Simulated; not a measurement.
# HfO2 (P2_1/c): V in place of Hf, part 2 of 2

Aim: put V in place of Hf into a supercell of HfO2 (P2_1/c) with 24 atoms, relax the atoms and find what it costs and how the neighbours respond, in several charge states.

DFT PBEsol, scalar-relativistic, plane waves, PAW. Earlier steps stand in the parts before.

## Step 5: Charge +1, atoms relaxed

input.yaml reads:

```yaml
crystal:
  lattice:
    - [-4.2172844662, 0.0, -5.1949677708]
    - [5.0956762483, 5.1770571954, -0.0019235202]
    - [5.0956762483, -5.1770571954, -0.0019235202]
  atoms:
    - { symbol: V, position: [0.3031014635, -0.0051253493, 0.5534322299], spin: 2.0 }
    - { symbol: Hf, position: [0.2906986264, 0.5127360451, 0.0557241087] }
    - { symbol: Hf, position: [0.2130160178, 0.4354509573, 0.4876203531] }
    - { symbol: Hf, position: [0.2049327533, 0.9461505938, 0.9836778895] }
    - { symbol: Hf, position: [0.7040024589, 0.4820098248, 0.9391215568] }
    - { symbol: Hf, position: [0.7151576641, 0.990457904, 0.4484478298] }
    - { symbol: Hf, position: [0.7884856394, 0.0532981771, 0.0148005073] }
    - { symbol: Hf, position: [0.791075921, 0.5586424865, 0.5123610753] }
    - { symbol: O, position: [0.0272111473, 0.1009795208, 0.3677261678] }
    - { symbol: O, position: [0.022922234, 0.6065294991, 0.8654299587] }
    - { symbol: O, position: [0.4700086858, 0.1300141268, 0.8790851873] }
    - { symbol: O, position: [0.4769590156, 0.6379960987, 0.3920617731] }
    - { symbol: O, position: [0.9760646821, 0.391439651, 0.138313533] }
    - { symbol: O, position: [0.9758525678, 0.8918017449, 0.6400605322] }
    - { symbol: O, position: [0.5239359765, 0.3668535994, 0.6041686563] }
    - { symbol: O, position: [0.5192908801, 0.8707169614, 0.1123331056] }
    - { symbol: O, position: [0.6431253996, 0.0239659122, 0.6915841097] }
    - { symbol: O, position: [0.6518043437, 0.5229088676, 0.1940528868] }
    - { symbol: O, position: [0.8436336751, 0.8035559397, 0.9711029047] }
    - { symbol: O, position: [0.8536265966, 0.308949863, 0.4762770141] }
    - { symbol: O, position: [0.3484088993, 0.4805839505, 0.8050284349] }
    - { symbol: O, position: [0.344754477, 0.9840069598, 0.316771048] }
    - { symbol: O, position: [0.1647526497, 0.7110441429, 0.5310031714] }
    - { symbol: O, position: [0.1471782253, 0.1950325225, 0.0198159658] }
  host:
    lattice:
      - [5.0956762483, 0.0, -0.0019235202]
      - [0.0, 5.1770571954, 0.0]
      - [-0.8783917821, 0.0, 5.1968912911]
    atoms:
      - { symbol: Hf, position: [0.2771467363, 0.457045836, 0.7081795823] }
      - { symbol: Hf, position: [0.7228532637, 0.957045836, 0.7918204177] }
      - { symbol: Hf, position: [0.7228532637, 0.542954164, 0.2918204177] }
      - { symbol: Hf, position: [0.2771467363, 0.042954164, 0.2081795823] }
      - { symbol: O, position: [0.4471346445, 0.7418166539, 0.9799930266] }
      - { symbol: O, position: [0.5528653555, 0.2418166539, 0.5200069734] }
      - { symbol: O, position: [0.5528653555, 0.2581833461, 0.0200069734] }
      - { symbol: O, position: [0.4471346445, 0.7581833461, 0.4799930266] }
      - { symbol: O, position: [0.0712348915, 0.3373418277, 0.3408778521] }
      - { symbol: O, position: [0.9287651085, 0.8373418277, 0.1591221479] }
      - { symbol: O, position: [0.9287651085, 0.6626581723, 0.6591221479] }
      - { symbol: O, position: [0.0712348915, 0.1626581723, 0.8408778521] }
total_charge: 1
basis:
  ecutwfc: 420
  xc_grid: 2
kpoints:
  mp_grid: { grid: [2, 2, 2], shift: [0.5, 0.5, 0.5] }
hamiltonian:
  xc: pbesol
scf:
  occupations: { method: gaussian, width: 0.02 }
  lower_state_search: "off"
output:
  forces: true
  stress: false
  eigenvalues: true
  populations: true
  charged_corrections:
    defect_position: [0.29182042, 0.01300649, 0.55596066]
    epsilon: [[20.6256, 0.0, 1.3529], [0.0, 18.8206, 0.0], [1.3529, 0.0, 15.2574]]
magnetization:
  spin_polarized: true
relax:
  adjacent_minimum: "off"
  f_tol: 0.03
  max_steps: 40
```

Started as:

```console
$ dft run input.yaml --threads 8 --pin off --max-ram 16384MiB --backend cpu --events-out ev --progress --plain --runs-dir out
```

Log, cut to the lines that bear on the results:

```text
Warning: RAYON_NUM_THREADS=8 ignored (pool sized by the plan → 8); use --threads N
[...]
Pseudopotentials: kind: paw
Pseudopotential: V, paw, valence charge 13, recommended cutoff 420 eV (normal), V.paw
Pseudopotential: Hf, paw, valence charge 26, recommended cutoff 420 eV (normal), Hf.paw
Pseudopotential: O, paw, valence charge 6, recommended cutoff 420 eV (normal), O.paw
Functional definition: PBEsol
[...]
Crystal: 24 atoms, lattice volume = 274.177 Å³
Basis set: ecut = 420 eV, 5369 PW (Γ), exchange–correlation on 90×100×100 points (8 copies of the dense FFT grid, shifted against one another)
Bands: 176, of which v1, the nominal top of the filled ones, is band 145 counted from 1 (144 counted from 0)
Symmetry: 1 space group operations
Space group: P1 (ITA 1), of the structure as read, at distance tolerance 6.5e-5 Å
Magnetic group: BNS 1.1 (UNI 1), of the structure as read, at distance tolerance 6.5e-5 Å
k-points: 4 of 8 (time reversal used)
[...]
Starting moments: Σ|m| = 2 μB on 1 of 24 sites
[...]
spin=Collinear: Resta preconditioning applied to the charge; magnetization (m = ρ↑ − ρ↓) channel mixes plain (no charge-response kernel on spin).
[...]
spin-set hold released at iteration 7 (site moments contracting): the magnetisation degrees of freedom join the quasi-Newton model from the next iteration; the mixer history was flushed
[...]
WARN: the starting moments were not kept: the SCF closed with an absolute magnetisation of 2.3e-4 μB, where they sum to 2 μB in size (1 site). That is at most 0.1 of that sum. Measured as dr2_m measures the in/out step, that magnetisation stands 5.7e-9 eV from none, at or under the [...]
relax step   1: F+E_penalty+E_count = -121099.83190191 eV  Δ(F+E_penalty+E_count) = +0.000e0 eV  max|allowed force component| = 1.532e0 eV/Å  Δτ_max = 0.0000 Å  (16 SCF iters, dr2 threshold 2.25e-5 eV, accepted)
[...]
Starting moments: Σ|m| = 2 μB on 1 of 24 sites; this step starts from the density that it was given
[...]
SCF iter   1: F=—  HF=-121100.092179 eV  |F-HF|=—  |Δ(HF+E_count)|=         —  Δρ=3.20e-3 (↑3.20e-3 ↓3.05e-3)  dr2=6.20e-2  dr2_m=3.56e-3  M=0.000 μB ∫|m|=0.006 μB  β_m=0.30  ethr=2.17e-5  ⟨swp⟩=2.0  Hψ=3808  notcnv=0  defer=208
[...]
```

## Step 6: More of the same log: V_Hf, charge +1, atoms relaxed at the host's cell

Output, continued, cut to the lines that bear on the results:

```text
spin=Collinear: Resta preconditioning applied to the charge; magnetization (m = ρ↑ − ρ↓) channel mixes plain (no charge-response kernel on spin).
SCF iter   2: F=—  HF=-121100.084018 eV  |F-HF|=—  |Δ(HF+E_count)|=   8.16e-3  Δρ=2.14e-3 (↑2.14e-3 ↓2.06e-3)  dr2=2.47e-2  dr2_m=1.82e-3  M=0.000 μB ∫|m|=0.004 μB  β_m=0.53  ethr=2.14e-5  ⟨swp⟩=2.0  Hψ=1240  notcnv=0  defer=208
[...]
relax step   2: F+E_penalty+E_count = -121100.07931173 eV  Δ(F+E_penalty+E_count) = -2.474e-1 eV  max|allowed force component| = 8.623e-1 eV/Å  Δτ_max = 0.0590 Å  (6 SCF iters, dr2 threshold 1.00e-4 eV, accepted)
[...]
relax step   7: F+E_penalty+E_count = -121100.17068277 eV  Δ(F+E_penalty+E_count) = -9.826e-4 eV  max|allowed force component| = 3.754e-2 eV/Å  Δτ_max = 0.0118 Å  (8 SCF iters, accepted)
[...]
  atom   3  Hf    -0.00041911     0.00180565     0.00273001
  atom   4  Hf    -0.00184281     0.00347173     0.00011780
  atom   5  Hf     0.00132457    -0.00521631     0.00014834
  atom   6  Hf     0.00190630    -0.00325105     0.00027663
  atom   7  Hf     0.00353262     0.00034807    -0.00083778
  atom   8  Hf    -0.00175820     0.00199018    -0.00103148
[...]
--- Charged-cell corrections in eV (Makov–Payne, q = +1.000 e, ε = [[20.626, 0.000, 1.353], [0.000, 18.821, 0.000], [1.353, 0.000, 15.257]]) ---
  F (periodic)     = -121100.170840  (uncorrected; the corrections below are reported, never added to it)
[...]
  F Makov-Payne    = -121099.994442  (F + E_corr1; no measured alignment; for a localised charge, not one spread in a band: unchecked)
  no potential alignment in this run, which stands beside a crystal: run the host's input off dft write-host-input, and read the two finished runs by dft place-levels (neither reads a slab, a wire or a sheet, whose cell leaves a vacuum)
--- Band table (eV; the first three rows and the last of 8) ---
```

## Step 7: The log goes on: V_Hf, charge +1, atoms relaxed at the host's cell

The log, continued, cut to the lines that bear on the results:

```text
[...]
--- Relaxed structure (8 steps of the walk, 8 accepted, 0 SCFs on fresh bases) ---
  F+E_penalty+E_count = -121100.17083956 eV   max|allowed force component| = 5.216e-3 eV/Å
  atoms:
    - { symbol: V, position: [0.29842461235190926, -0.010991352333513393, 0.5459503283331134] }
    - { symbol: Hf, position: [0.29049266551892894, 0.5123908049572631, 0.05534666811975704] }
    - { symbol: Hf, position: [0.21542390003603365, 0.4324032752906234, 0.4876583151466819] }
    - { symbol: Hf, position: [0.20167162148360138, 0.9455457958669211, 0.9758966249682102] }
    - { symbol: Hf, position: [0.7054558979293384, 0.4844769208587534, 0.9412328029981362] }
    - { symbol: Hf, position: [0.721672816325225, 0.9898641171811893, 0.4517635904507059] }
    - { symbol: Hf, position: [0.7863021197689362, 0.05260055168338096, 0.011162058198519453] }
[...]
--- Löwdin populations: 24 sites ---
  site symbol       q [e]    m [muB]
     0      V     11.5502    -0.0000
     1     Hf     24.5767    -0.0000
     2     Hf     24.5841    -0.0000
     3     Hf     24.5589    -0.0000
     4     Hf     24.5685    -0.0000
     5     Hf     24.5736    -0.0000
     6     Hf     24.5610    -0.0000
     7     Hf     24.5812    -0.0000
     8      O      6.6431     0.0000
     9      O      6.6419     0.0000
    10      O      6.6575     0.0000
    11      O      6.6408     0.0000
    12      O      6.6462     0.0000
    13      O      6.6214     0.0000
    14      O      6.6329     0.0000
    15      O      6.6399     0.0000
    16      O      6.5655     0.0000
    17      O      6.6067     0.0000
    18      O      6.5997     0.0000
    19      O      6.6066     0.0000
    20      O      6.5947     0.0000
    21      O      6.5124     0.0000
    22      O      6.4963     0.0000
    23      O      6.5951     0.0000
  spilling = 0.002569 (of n_electrons = 290.000000)
```

Wall time 88 s (8 threads of Arm Neoverse V1, shared host); peak memory 2 GiB.

Relaxation path:

```csv
step,energy from step 1 (eV/cell),largest force component (eV/Å)
1,0.0000,1.5322
2,-0.2474,0.8623
3,-0.2976,0.4683
4,-0.3185,0.2563
5,-0.3310,0.1847
6,-0.3378,0.0602
7,-0.3388,0.0375
8,-0.3389,0.0052
```

Step 1 is the start.

Largest move: O9, 0.13 Å.

It ends with free energy -121100.171 eV, gap on the mesh 1.78 eV, cell moment 0.00 μB.

## Step 8: How the shell moved

| state | neighbours of the first change (round the atom where it ends) | largest move from the ideal sites (Å) | cell moment (μB) | gap on the mesh (eV) |
| --- | --- | --- | --- | --- |
| ideal sites | 1 O at 2.04, 1 O at 2.05, 1 O at 2.13, 1 O at 2.14, 1 O at 2.16, 2 O at 2.23 Å |  | 0.00 |  |
| charge 0 | 1 O at 1.82, 1 O at 1.86, 1 O at 1.94, 1 O at 2.10, 1 O at 2.22, 1 O at 2.35, 1 O at 2.36 Å | 0.19 | 1.00 | 0.34 |
| charge +1 | 1 O at 1.73, 1 O at 1.75, 1 O at 1.92, 1 O at 2.07, 1 O at 2.09, 1 O at 2.39, 1 O at 2.41 Å | 0.22 | 0.00 | 1.78 |

## Step 9: Charge states against the Fermi level

dft place-levels adds the point-charge and alignment terms and sets the Fermi level at the host's valence top:

```csv
charge,point-charge term (eV),alignment (eV),energy over the neutral state (eV)
+1,0.18,-0.93,-1.63
0,0.00,0.00,0.00
```

```csv
Fermi level (eV),lowest charge
0.00,+1
0.50,+1
0.99,+1
1.49,+1
1.98,0
2.48,0
2.98,0
3.47,0
3.97,0
```

## Step 10: Results

This closing draws on all 2 parts.

```
                              quantity           value
             formation energy, neutral         4.44 eV
                 largest move, neutral          0.19 Å
                              host gap         3.97 eV
transition levels over the valence top  (+1/0) 1.63 eV
```

**Reading.** With atoms taken from and given to the elements' standard states, the neutral defect costs 4.44 eV; that is one limit of the chemical potentials, and it holds no correction for gases. In the neutral cell the 7 nearest neighbours move in by 0.04 Å on average. With charge the mean shift is -0.09 Å at +1. Of the charges run, across the gap the lowest goes +1 → 0. The levels are placed in the host's semilocal Kohn-Sham gap. A cell of 24 atoms is small: the defect feels its images, and no test of size was made. Starting moments were lost in some runs. Spin–orbit coupling is left out.
